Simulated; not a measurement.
# K2YCuF6: symmetry broken, then relaxed

Aim: for K2YCuF6, relax the cell and break the symmetry and see whether a relaxation comes back.

Program: an electronic-structure code. Level of theory: DFT PBE, scalar-relativistic, plane waves, PAW. These are calculated values, not measurements.

## (1) Starting point

The structure is cubic, space group Fm-3m (No. 225). Conventional cell: a = 8.848 Å, b = 8.848 Å, c = 8.848 Å, α = 90.00°, β = 90.00°, γ = 90.00°. K (site symmetry -43m) has 12 F at 3.13 Å as nearest neighbours. Around Y (site symmetry m-3m) lie 6 F at 2.18 Å. Cu (site symmetry m-3m) is surrounded by 6 F at 2.25 Å. Around F (site symmetry 4mm) lie 1 Y at 2.18 Å and 1 Cu at 2.25 Å and 4 K at 3.13 Å.

Structure file:

```xyz
10
Lattice="0.0000 4.4241 4.4241 4.4241 0.0000 4.4241 4.4241 4.4241 0.0000" Properties=species:S:1:pos:R:3 pbc="T T T"
K     6.6361    6.6361    6.6361
K     2.2120    2.2120    2.2120
Y     4.4241    4.4241    4.4241
Cu    0.0000    0.0000    0.0000
F     2.2472    4.4241    4.4241
F     4.4241    4.4241    2.2472
F     6.6009    4.4241    4.4241
F     4.4241    2.2472    4.4241
F     4.4241    6.6009    4.4241
F     4.4241    4.4241    6.6009
```

The structure comes from the Materials Project (structure only).

## (2) Quick check of gap, pressure and forces

The input, input.yaml:

```yaml
crystal:
  lattice:
    - [0.0, 4.4240514311, 4.4240514311]
    - [4.4240514311, 0.0, 4.4240514311]
    - [4.4240514311, 4.4240514311, 0.0]
  atoms:
    - { symbol: K, position: [0.75, 0.75, 0.75] }
    - { symbol: K, position: [0.25, 0.25, 0.25] }
    - { symbol: "Y", position: [0.5, 0.5, 0.5] }
    - { symbol: Cu, position: [0.0, 0.0, 0.0], spin: 1.0 }
    - { symbol: F, position: [0.74602498, 0.25397502, 0.25397502] }
    - { symbol: F, position: [0.25397502, 0.25397502, 0.74602498] }
    - { symbol: F, position: [0.25397502, 0.74602498, 0.74602498] }
    - { symbol: F, position: [0.25397502, 0.74602498, 0.25397502] }
    - { symbol: F, position: [0.74602498, 0.25397502, 0.74602498] }
    - { symbol: F, position: [0.74602498, 0.74602498, 0.25397502] }
basis:
  ecutwfc: 420
kpoints:
  mp_grid: { grid: [4, 4, 4] }
hamiltonian:
  xc: pbe
scf:
  occupations: { method: gaussian, width: 0.1 }
  lower_state_search: "off"
output:
  forces: true
  stress: true
  eigenvalues: true
  populations: true
magnetization:
  spin_polarized: true
```

On the command line:

```bash
> dft run input.yaml --threads 2 --pin off --max-ram 5120MiB --backend cpu --events-out ev --progress --plain --runs-dir out
```

The program printed (excerpt; [...] marks lines left out):

```text
[...]
SCF converged after 15 iterations
Magnetization: -0.0000 μB (45.0000 up, 45.0000 down)
Absolute magnetization: 0.0000 μB (∫|ρ↑−ρ↓|, with the PAW one-centre terms)
Spin contamination: 0.0000 ħ² per cell (⟨S²⟩ above its minimum at these occupations)
[...]
Free energy (F): -18411.723549 eV
[...]
E sigma→0 (E₀):  -18411.723548 eV
Entropy (-TS):   -0.000001 eV (-0.000 meV/atom)
Fermi energy:    7.198021 eV
[...]
--- Forces (eV/Å), atoms counted from 1 ---
  atom   1  K      0.00000000    -0.00000000    -0.00000000
  atom   2  K      0.00000000     0.00000000    -0.00000000
  atom   3  Y      0.00000000    -0.00000000     0.00000000
[...]
  atom   8  F     -0.00000000     0.15196374    -0.00000000
[...]
--- Stress (GPa, compression-positive) ---
       -0.364243      -0.000000       0.000000
       -0.000000      -0.364243      -0.000000
        0.000000      -0.000000      -0.364243
  P = ⅓ Tr σ = -0.3642 GPa (-3.642 kbar)
--- Band table (eV; the first three rows and the last of 16) ---
[...]
--- Löwdin populations: 10 sites ---
  site symbol       q [e]    m [muB]
     0      K      8.1445    -0.0000
     1      K      8.1445    -0.0000
     2      Y      9.6896    -0.0000
     3     Cu     18.2886    -0.0000
     4      F      7.5773     0.0000
     5      F      7.5773     0.0000
     6      F      7.5773     0.0000
     7      F      7.5773     0.0000
     8      F      7.5773     0.0000
     9      F      7.5773     0.0000
  spilling = 0.002991 (of n_electrons = 90.000000)
```

Run time: 23 s. Hardware: 2 threads of Intel Xeon at 2.50GHz (Skylake/Cascade Lake), shared host; peak memory 0.6 GiB.

Site by site:

```
atom  Löwdin electrons
  K1              8.14
  K2              8.14
  Y3              9.69
 Cu4             18.29
  F5              7.58
  F6              7.58
  F7              7.58
  F8              7.58
  F9              7.58
 F10              7.58
```

The Löwdin counts miss 0.27 of the 90 electrons, which the atomic orbitals do not span, so they are no charges.

From the probe: pressure -0.4 GPa, largest force 0.15 eV/Å, gap on this mesh 0.61 eV. By this gap the next run takes a mesh of 6×6×6 and a smearing of 0.02 eV.

## (3) Relaxing cell and atoms

Edit input.yaml of step 2 so:

```diff
@@ -9,3 +9,3 @@
     - { symbol: "Y", position: [0.5, 0.5, 0.5] }
-    - { symbol: Cu, position: [0.0, 0.0, 0.0], spin: 1.0 }
+    - { symbol: Cu, position: [0.0, 0.0, 0.0] }
     - { symbol: F, position: [0.74602498, 0.25397502, 0.25397502] }
@@ -19,3 +19,3 @@
 kpoints:
-  mp_grid: { grid: [4, 4, 4] }
+  mp_grid: { grid: [6, 6, 6] }
 hamiltonian:
@@ -23,4 +23,3 @@
 scf:
-  occupations: { method: gaussian, width: 0.1 }
-  lower_state_search: "off"
+  occupations: { method: gaussian, width: 0.02 }
 output:
@@ -29,4 +28,6 @@
   eigenvalues: true
-  populations: true
-magnetization:
-  spin_polarized: true
+relax:
+  adjacent_minimum: "off"
+  f_tol: 0.005
+  max_steps: 80
+  cell: { stress_tol: 0.05 }
```

On the command line:

```bash
> dft run input.yaml --threads 2 --pin off --max-ram 5120MiB --backend cpu --events-out ev --progress --plain --runs-dir out
```

The program printed:

```text
Warning: RAYON_NUM_THREADS=2 ignored (pool sized by the plan → 2); use --threads N
Engine: dft, x86_64-unknown-linux-gnu
Pseudopotentials: kind: paw
Pseudopotential: K, paw, valence charge 9, recommended cutoff 420 eV (normal), K.paw
Pseudopotential: Y, paw, valence charge 11, recommended cutoff 420 eV (normal), Y.paw
Pseudopotential: Cu, paw, valence charge 19, recommended cutoff 420 eV (normal), Cu.paw
Pseudopotential: F, paw, valence charge 7, recommended cutoff 420 eV (normal), F.paw
Functional definition: PBE
  parameter kappa = 0.804
  parameter beta = 0.06672455060314922
  exchange = pbe_x(kappa = kappa, mu = beta*pi^2/3)
  correlation = pbe_c(beta = beta)
Crystal: 10 atoms, lattice volume = 173.177 Å³
Basis set: ecut = 420 eV, 3383 PW (Γ), exchange–correlation on 90×90×90 points (8 copies of the dense FFT grid, shifted against one another)
Bands: 55, of which v1, the nominal top of the filled ones, is band 45 counted from 1 (44 counted from 0)
Symmetry: 48 space group operations
Space group: Fm-3m (ITA 225), of the structure as read, at distance tolerance 5.6e-5 Å
k-points: 16 of 216
Non-local potential: K, projectors of the file, l = 0: 3, l = 1: 2, l = 2: 2
Non-local potential: Y, projectors of the file, l = 0: 3, l = 1: 2, l = 2: 2, l = 3: 1
Non-local potential: Cu, projectors of the file, l = 0: 3, l = 1: 2, l = 2: 3, l = 3: 1
Non-local potential: F, projectors of the file, l = 0: 2, l = 1: 2, l = 2: 1
PAW form: soft (Blöchl's): semilocal exchange-correlation on the pseudo side does not see the compensation charge
PAW one-centre angular grid: K, 110 points (default); XC on 64 Gauss nodes
PAW one-centre angular grid: Y, 590 points (default); XC on 64 Gauss nodes
PAW one-centre angular grid: Cu, 590 points (default); XC on 64 Gauss nodes
PAW one-centre angular grid: F, 110 points (default); XC on 64 Gauss nodes
Initial density: superposition of atomic densities (neutral atoms: chi_scale 0, normalization atom), corrected by the library's trained network
Initial wavefunctions: pseudopotential atomic-orbital guess
Functional: x = pbe(κ = 0.804, μ = 0.2195149727645171), c = pbe(β = 0.06672455060314922)
SCF iter   1: F=—  HF=-18411.752717 eV  |F-HF|=—  |Δ(HF+E_count)|=         —  Δρ=8.26e-3  dr2=1.21e-1  ethr=1.77e-3  ⟨swp⟩=6.6  Hψ=3369  notcnv=0  defer=5
preconditioner: auto → Resta (q_TF=auto, 2.446 Å⁻¹)  ε∞=3.7  [insulator: Δε(μ)=1.136 eV  Ē_g=15.069 eV  σ=0.020 eV  W_gap=1.00  n_scr=50 (ndim 8)  ℏωp=24.6 eV  f_vac=0.131  D(μ)=0.00/eV (n_scr^D=0)  ε∞_Penn≈3.7]
SCF iter   2: F=—  HF=-18411.736912 eV  |F-HF|=—  |Δ(HF+E_count)|=   1.58e-2  Δρ=4.80e-3  dr2=1.72e-2  ethr=1.34e-4  ⟨swp⟩=2.6  Hψ=1842  notcnv=0  defer=77
SCF iter   3: F=—  HF=-18411.726686 eV  |F-HF|=—  |Δ(HF+E_count)|=   1.02e-2  Δρ=1.87e-3  dr2=1.11e-2  ethr=1.92e-5  ⟨swp⟩=2.0  Hψ=1596  notcnv=0  defer=79
SCF iter   4: F=—  HF=-18411.723348 eV  |F-HF|=—  |Δ(HF+E_count)|=   3.34e-3  Δρ=5.60e-4  dr2=1.14e-3  ethr=1.24e-5  ⟨swp⟩=2.0  Hψ=1168  notcnv=0  defer=79
SCF iter   5: F=—  HF=-18411.723198 eV  |F-HF|=—  |Δ(HF+E_count)|=   1.50e-4  Δρ=5.53e-4  dr2=3.60e-4  ethr=1.27e-6  ⟨swp⟩=2.0  Hψ=1172  notcnv=0  defer=79
SCF iter   6: F=—  HF=-18411.723107 eV  |F-HF|=—  |Δ(HF+E_count)|=   9.07e-5  Δρ=6.98e-5  dr2=1.06e-5  ethr=4.00e-7  ⟨swp⟩=2.0  Hψ=1351  notcnv=0  defer=79
SCF iter   7: F=—  HF=-18411.723311 eV  |F-HF|=—  |Δ(HF+E_count)|=   2.04e-4  Δρ=2.59e-5  dr2=1.73e-6  ethr=1.18e-8  ⟨swp⟩=2.0  Hψ=1169  notcnv=0  defer=79
SCF iter   8: F=-18411.723312 eV  HF=-18411.723312 eV  |F-HF|=4.10e-8  |Δ(HF+E_count)|=   9.80e-7  Δρ=6.25e-6  dr2=8.20e-8  ethr=1.11e-10  ⟨swp⟩=9.5  Hψ=4461  notcnv=0
SCF 1 converged in 8 iterations: F = -18411.723312 eV  dr2 = 8.20e-8
relax step   1: F+E_penalty+E_count = -18411.72331178 eV  Δ(F+E_penalty+E_count) = +0.000e0 eV  max|allowed force component| = 1.520e-1 eV/Å  Δτ_max = 0.0000 Å  P = -0.365 GPa  Ω = 173.177 Å³  (8 SCF iters, dr2 threshold 1.00e-7 eV, accepted)
Crystal: 10 atoms, lattice volume = 172.453 Å³
Initial density: handed on by an earlier stage of this run
Initial wavefunctions: those handed on with the density
iter 1 solved again at ethr=1.52e-6 eV; its pass at ethr=3.10e-3 eV (dr2=1.36e-3 eV) is discarded
SCF iter   1: F=—  HF=-18411.729444 eV  |F-HF|=—  |Δ(HF+E_count)|=         —  Δρ=1.23e-3  dr2=1.35e-3  ethr=1.52e-6  ⟨swp⟩=2.8  Hψ=3438  notcnv=0
preconditioner: auto → Resta (q_TF=auto, 2.448 Å⁻¹)  ε∞=3.7  [insulator: Δε(μ)=0.687 eV  Ē_g=15.055 eV  σ=0.020 eV  W_gap=1.00  n_scr=50 (ndim 8)  ℏωp=24.7 eV  f_vac=0.137  D(μ)=0.00/eV (n_scr^D=0)  ε∞_Penn≈3.7]
SCF iter   2: F=—  HF=-18411.729121 eV  |F-HF|=—  |Δ(HF+E_count)|=   3.23e-4  Δρ=6.65e-4  dr2=2.98e-4  ethr=1.50e-6  ⟨swp⟩=2.0  Hψ=1244  notcnv=0
SCF iter   3: F=—  HF=-18411.729262 eV  |F-HF|=—  |Δ(HF+E_count)|=   1.40e-4  Δρ=4.01e-4  dr2=1.68e-4  ethr=3.31e-7  ⟨swp⟩=2.0  Hψ=1600  notcnv=0
SCF iter   4: F=—  HF=-18411.729211 eV  |F-HF|=—  |Δ(HF+E_count)|=   5.05e-5  Δρ=1.00e-4  dr2=9.75e-6  ethr=1.87e-7  ⟨swp⟩=2.0  Hψ=1584  notcnv=0
SCF iter   5: F=—  HF=-18411.729211 eV  |F-HF|=—  |Δ(HF+E_count)|=   8.00e-8  Δρ=4.19e-5  dr2=2.60e-6  ethr=1.08e-8  ⟨swp⟩=2.0  Hψ=1248  notcnv=0
SCF iter   6: F=-18411.729211 eV  HF=-18411.729211 eV  |F-HF|=6.94e-8  |Δ(HF+E_count)|=   5.20e-8  Δρ=9.40e-6  dr2=1.29e-7  ethr=1.11e-9  ⟨swp⟩=7.5  Hψ=4012  notcnv=0
SCF 2 converged in 6 iterations: F = -18411.729211 eV  dr2 = 1.29e-7
relax step   2: F+E_penalty+E_count = -18411.72921115 eV  Δ(F+E_penalty+E_count) = -5.899e-3 eV  max|allowed force component| = 1.274e-2 eV/Å  Δτ_max = 0.0084 Å  P = +0.183 GPa  Ω = 172.453 Å³  energy of the carried Pulay correction = +1.932e-3 eV  (6 SCF iters, dr2 threshold 1.00e-6 eV, accepted)
Crystal: 10 atoms, lattice volume = 172.899 Å³
iter 1 solved again at ethr=2.48e-7 eV; its pass at ethr=3.10e-3 eV (dr2=2.24e-4 eV) is discarded
SCF iter   1: F=—  HF=-18411.728174 eV  |F-HF|=—  |Δ(HF+E_count)|=         —  Δρ=3.33e-4  dr2=2.10e-4  ethr=2.48e-7  ⟨swp⟩=2.0  Hψ=3437  notcnv=0
preconditioner: auto → Resta (q_TF=auto, 2.447 Å⁻¹)  ε∞=3.7  [insulator: Δε(μ)=0.640 eV  Ē_g=15.045 eV  σ=0.020 eV  W_gap=1.00  n_scr=50 (ndim 8)  ℏωp=24.6 eV  f_vac=0.139  D(μ)=0.00/eV (n_scr^D=0)  ε∞_Penn≈3.7]
SCF iter   2: F=—  HF=-18411.728135 eV  |F-HF|=—  |Δ(HF+E_count)|=   3.91e-5  Δρ=2.30e-4  dr2=4.22e-5  ethr=2.34e-7  ⟨swp⟩=2.0  Hψ=1600  notcnv=0
SCF iter   3: F=—  HF=-18411.728312 eV  |F-HF|=—  |Δ(HF+E_count)|=   1.78e-4  Δρ=8.76e-5  dr2=1.59e-5  ethr=4.69e-8  ⟨swp⟩=2.0  Hψ=1600  notcnv=0
SCF iter   4: F=—  HF=-18411.728308 eV  |F-HF|=—  |Δ(HF+E_count)|=   4.63e-6  Δρ=4.15e-5  dr2=2.98e-6  ethr=1.76e-8  ⟨swp⟩=2.6  Hψ=1428  notcnv=0
SCF iter   5: F=—  HF=-18411.728307 eV  |F-HF|=—  |Δ(HF+E_count)|=   5.68e-7  Δρ=1.80e-5  dr2=3.53e-7  ethr=3.32e-9  ⟨swp⟩=2.0  Hψ=1248  notcnv=0
SCF iter   6: F=-18411.728307 eV  HF=-18411.728307 eV  |F-HF|=1.10e-8  |Δ(HF+E_count)|=   1.10e-7  Δρ=2.18e-6  dr2=9.69e-9  ethr=9.29e-11  ⟨swp⟩=6.4  Hψ=3858  notcnv=0
SCF 3 converged in 6 iterations: F = -18411.728307 eV  dr2 = 9.69e-9
relax step   3: F+E_penalty+E_count = -18411.72830708 eV  Δ(F+E_penalty+E_count) = +9.041e-4 eV  max|allowed force component| = 2.773e-3 eV/Å  Δτ_max = 0.0001 Å  P = +0.025 GPa  Ω = 172.899 Å³  energy of the carried Pulay correction = +7.405e-4 eV  (6 SCF iters, dr2 threshold 8.37e-8 eV, accepted)
Initial wavefunctions: pseudopotential atomic-orbital guess (no wavefunctions were taken with the density)
iter 1 solved again at ethr=2.23e-7 eV; its pass at ethr=3.10e-3 eV (dr2=2.01e-4 eV) is discarded
SCF iter   1: F=—  HF=-18411.727674 eV  |F-HF|=—  |Δ(HF+E_count)|=         —  Δρ=9.03e-6  dr2=3.42e-8  ethr=2.23e-7  ⟨swp⟩=3.2  Hψ=5943  notcnv=0
eigensolver tolerance schedule: the retry pair's looser diagonalisation over-reported the residual by 5873.83 of it (diagonalisation noise at 0.73 of the residual, at the tolerance the schedule requests for it); recorded, not acted on — ethr = c·dr2/N_el stays at c = 1.0e-1
preconditioner: auto → Resta (q_TF=auto, 2.447 Å⁻¹)  ε∞=3.7  [insulator: Δε(μ)=0.655 eV  Ē_g=15.044 eV  σ=0.020 eV  W_gap=1.00  n_scr=50 (ndim 8)  ℏωp=24.6 eV  f_vac=0.138  D(μ)=0.00/eV (n_scr^D=0)  ε∞_Penn≈3.7]
SCF iter   2: F=—  HF=-18411.727869 eV  |F-HF|=—  |Δ(HF+E_count)|=   1.95e-4  Δρ=4.25e-6  dr2=1.58e-8  ethr=3.80e-11  ⟨swp⟩=3.0  Hψ=1949  notcnv=0
SCF iter   3: F=—  HF=-18411.727869 eV  |F-HF|=—  |Δ(HF+E_count)|=   5.82e-9  Δρ=2.23e-6  dr2=2.97e-9  ethr=1.76e-11  ⟨swp⟩=2.0  Hψ=1248  notcnv=0
SCF iter   4: F=—  HF=-18411.727869 eV  |F-HF|=—  |Δ(HF+E_count)|=   4.05e-9  Δρ=1.04e-6  dr2=1.36e-9  ethr=3.30e-12  ⟨swp⟩=2.0  Hψ=1600  notcnv=0
SCF iter   5: F=—  HF=-18411.727869 eV  |F-HF|=—  |Δ(HF+E_count)|=  2.26e-10  Δρ=3.53e-7  dr2=2.03e-10  ethr=1.51e-12  ⟨swp⟩=2.0  Hψ=1600  notcnv=0
SCF iter   6: F=-18411.727869 eV  HF=-18411.727869 eV  |F-HF|=4.00e-11  |Δ(HF+E_count)|=  2.18e-10  Δρ=1.40e-7  dr2=3.16e-11  ethr=1.00e-12  ⟨swp⟩=4.4  Hψ=2764  notcnv=0
SCF 4 converged in 6 iterations: F = -18411.727869 eV  dr2 = 3.16e-11
relax step   4: F+E_penalty+E_count = -18411.72786899 eV  Δ(F+E_penalty+E_count) = +4.381e-4 eV  max|allowed force component| = 2.807e-3 eV/Å  Δτ_max = 0.0000 Å  P = +0.016 GPa  Ω = 172.899 Å³  stress off target by 1.55e-2 GPa  SCF on the basis re-selected at this cell (its energy is not comparable with the rows above)  (6 SCF iters)
basis re-selected at this cell: Δ(F+E_penalty+E_count) = +4.381e-4 eV, ΔP = -0.010 GPa vs the last step (what re-selecting the basis moved, of the pressure what is left beyond the Pulay correction that the steps carried, after the strain that the cell walked since its last selection, with what the two solves' SCF thresholds leave and, on support functions, any second-order correction that the steps lacked; it is no measure of the basis error at this ecutwfc). This SCF's stress stands 1.55e-2 GPa from its target on what of the cell is left free (relax.cell.stress_tol is 5.00e-2 GPa) and its largest allowed force component is 2.81e-3 eV/Å (relax.f_tol is 5.00e-3 eV/Å): within both
SCF converged after 6 iterations
Free energy (F): -18411.727869 eV
Harris-Foulkes:  -18411.727869 eV  (|F-HF|=4.00e-11)
Internal energy: -18411.727869 eV  (E = F + TS)
E sigma→0 (E₀):  -18411.727869 eV
Fermi energy:    7.161282 eV
--- Per-component energies (eV) ---
  E_band       = -1061.728552
  E_kinetic    = 2354.840215
  E_local      = -11769.389925  (includes V_loc(G=0)·N_el)
  E_nonlocal   = 935.982048
  E_hartree    = 4840.866656
  E_xc         = -1011.236918
  E_vxc        = -1256.506410  (∫ρ·V_xc dr)
  E_paw        = -7281.309250  (= ΣΔE_a)
  E_vpaw       = -1008.400671  (= ΣTr[D̂ρ^β])
  E_aug_tail   = 0.012912  (compensation charges beyond the density's cutoff)
  E_ewald      = -6481.493607
  E_smearing   = -0.000000  (= −TS)
  E_closure    = -0.000000  (closes the sum)
  Σ components = -18411.727869   (vs F -18411.727869, Δ=0.00e0)
--- Forces (eV/Å), atoms counted from 1 ---
  atom   1  K      0.00000000     0.00000000     0.00000000
  atom   2  K     -0.00000000    -0.00000000    -0.00000000
  atom   3  Y      0.00000000     0.00000000     0.00000000
  atom   4  Cu     0.00000000     0.00000000    -0.00000000
  atom   5  F      0.00280748     0.00000000    -0.00000000
  atom   6  F     -0.00000000    -0.00000000     0.00280748
  atom   7  F     -0.00280748     0.00000000     0.00000000
  atom   8  F      0.00000000     0.00280748     0.00000000
  atom   9  F      0.00000000    -0.00280748    -0.00000000
  atom  10  F      0.00000000     0.00000000    -0.00280748
  max |Σ_I F_I| component: 1.45e-18 eV/Å
--- Stress (GPa, compression-positive) ---
        0.015525      -0.000000      -0.000000
       -0.000000       0.015525      -0.000000
       -0.000000       0.000000       0.015525
  P = ⅓ Tr σ = 0.0155 GPa (0.155 kbar)
--- Band table (eV; the first three rows and the last of 16) ---
  k-point 0: bands = ["-103.2639", "-60.7294", "-60.7294", "-60.7294", "-36.3412", "-24.7830", "-24.7718", "-18.5258", "-18.5258", "-18.5258", "-17.7551", "-17.6388", "-17.6388", "-15.3984", "-15.3984", "-15.3984", "-8.3024", "-8.3024", "-8.3024", "-8.2405", "-8.2405", "-8.2405", "-0.6996", "-0.0600", "-0.0600", "0.1512", "0.1512", "0.1512", "0.5233", "0.5233", "0.5233", "1.1467", "1.1467", "1.1467", "1.2912", "1.2912", "1.2912", "1.5568", "1.5568", "1.5568", "6.2756", "6.2756", "6.2756", "6.7117", "6.7117", "7.4877", "10.0648", "10.0648", "10.0648", "11.0921", "11.0921", "11.3767", "11.3767", "11.3767", "11.9822"]
  k-point 1: bands = ["-103.2639", "-60.7294", "-60.7294", "-60.7293", "-36.3412", "-24.7822", "-24.7725", "-18.5400", "-18.5219", "-18.5219", "-17.7344", "-17.6463", "-17.6463", "-15.4089", "-15.3941", "-15.3941", "-8.2962", "-8.2962", "-8.2900", "-8.2426", "-8.2426", "-8.2375", "-0.6117", "-0.1020", "-0.1020", "0.1412", "0.1931", "0.1931", "0.4683", "0.6018", "0.6018", "1.0861", "1.0861", "1.1443", "1.1715", "1.2583", "1.2583", "1.5151", "1.5151", "1.5300", "6.2870", "6.2873", "6.2873", "6.7417", "6.7417", "7.7650", "10.0498", "10.0681", "10.0681", "11.1134", "11.1850", "11.1850", "11.5163", "11.5163", "12.2213"]
  k-point 2: bands = ["-103.2639", "-60.7294", "-60.7294", "-60.7294", "-36.3411", "-24.7799", "-24.7743", "-18.5666", "-18.5141", "-18.5141", "-17.6944", "-17.6614", "-17.6614", "-15.4301", "-15.3854", "-15.3854", "-8.2808", "-8.2808", "-8.2628", "-8.2498", "-8.2498", "-8.2337", "-0.3765", "-0.1711", "-0.1711", "0.1094", "0.3163", "0.3163", "0.3671", "0.7371", "0.7371", "0.8059", "0.9351", "0.9351", "1.2160", "1.2160", "1.2367", "1.4062", "1.4062", "1.4606", "6.3086", "6.3100", "6.3100", "6.8022", "6.8022", "8.4856", "10.0696", "10.0752", "10.0752", "10.4555", "11.4220", "11.4220", "11.8237", "11.8237", "12.1743"]
  k-point 15: bands = ["-103.2639", "-60.7293", "-60.7293", "-60.7293", "-36.3411", "-24.7779", "-24.7759", "-18.5353", "-18.5300", "-18.5292", "-17.7290", "-17.6602", "-17.6397", "-15.4000", "-15.3968", "-15.3958", "-8.2751", "-8.2675", "-8.2661", "-8.2432", "-8.2280", "-8.2217", "-0.7458", "-0.1427", "0.0595", "0.0629", "0.3036", "0.5970", "0.6434", "0.6701", "0.7677", "0.8254", "0.9307", "0.9816", "1.0476", "1.0592", "1.1125", "1.1812", "1.2958", "1.4832", "6.3023", "6.3262", "6.3332", "6.7291", "6.7737", "9.2249", "10.0917", "10.1108", "10.1680", "10.4043", "11.0829", "11.1849", "12.0463", "12.2868", "12.4115"]
--- Relaxed structure (3 steps of the walk, 3 accepted, 1 SCFs on fresh bases) ---
  F+E_penalty+E_count = -18411.72786899 eV   max|allowed force component| = 2.807e-3 eV/Å   (the final SCF, on the basis selected at the relaxed cell)
  cell:  # Å, volume = 172.8993 Å³
    - [5.095372032895588e-35, 4.421684312578686, 4.421684312578686]
    - [4.421684312578686, 5.573063160979552e-34, 4.421684312578686]
    - [4.421684312578686, 4.421684312578686, 5.413832784951559e-35]
  atoms:
    - { symbol: K, position: [0.7500000000000001, 0.7500000000000001, 0.7500000000000001] }
    - { symbol: K, position: [0.25, 0.25, 0.25] }
    - { symbol: Y, position: [0.5, 0.5, 0.5] }
    - { symbol: Cu, position: [5.782119716614565e-20, 5.904654703986425e-20, -5.858704083722e-20] }
    - { symbol: F, position: [0.7450665910972275, 0.2549334089027725, 0.2549334089027725] }
    - { symbol: F, position: [0.2549334089027725, 0.2549334089027725, 0.7450665910972275] }
    - { symbol: F, position: [0.2549334089027723, 0.7450665910972277, 0.7450665910972276] }
    - { symbol: F, position: [0.2549334089027725, 0.7450665910972275, 0.2549334089027725] }
    - { symbol: F, position: [0.7450665910972277, 0.2549334089027723, 0.7450665910972276] }
    - { symbol: F, position: [0.7450665910972277, 0.7450665910972277, 0.2549334089027723] }
```

Wall time 50 s (2 threads of Intel Xeon at 2.50GHz (Skylake/Cascade Lake), shared host); peak memory 0.59 GiB.

Step by step:

| step | energy from step 1 (eV/cell) | largest force component (eV/Å) | pressure (GPa) | volume (Å³) |
| --- | --- | --- | --- | --- |
| 1 | 0.0000 | 0.1520 | -0.37 | 173.18 |
| 2 | -0.0059 | 0.0127 | 0.18 | 172.45 |
| 3 | -0.0050 | 0.0028 | 0.03 | 172.90 |
| 4 | -0.0046 | 0.0028 | 0.02 | 172.90 |

Step 1 is the start. Step 4 repeats the geometry before it on a plane-wave basis chosen anew for that cell, so its energy need not be comparable with the rows above.

Lengths and angles in the start's conventional setting:

|  | before | after | change |
| --- | --- | --- | --- |
| a (Å) | 8.848 | 8.843 | -0.1 % |
| b (Å) | 8.848 | 8.843 | -0.1 % |
| c (Å) | 8.848 | 8.843 | -0.1 % |
| volume (Å³/atom) | 17.32 | 17.29 | -0.2 % |
| shortest distance (Å) | 2.177 | 2.167 | -0.4 % |
| space group (0.01 Å) | Fm-3m | Fm-3m | same |

The run keeps the 48 symmetry operations of the start, so it could not have lowered the symmetry.

(Part 1 of 4 ends here.)
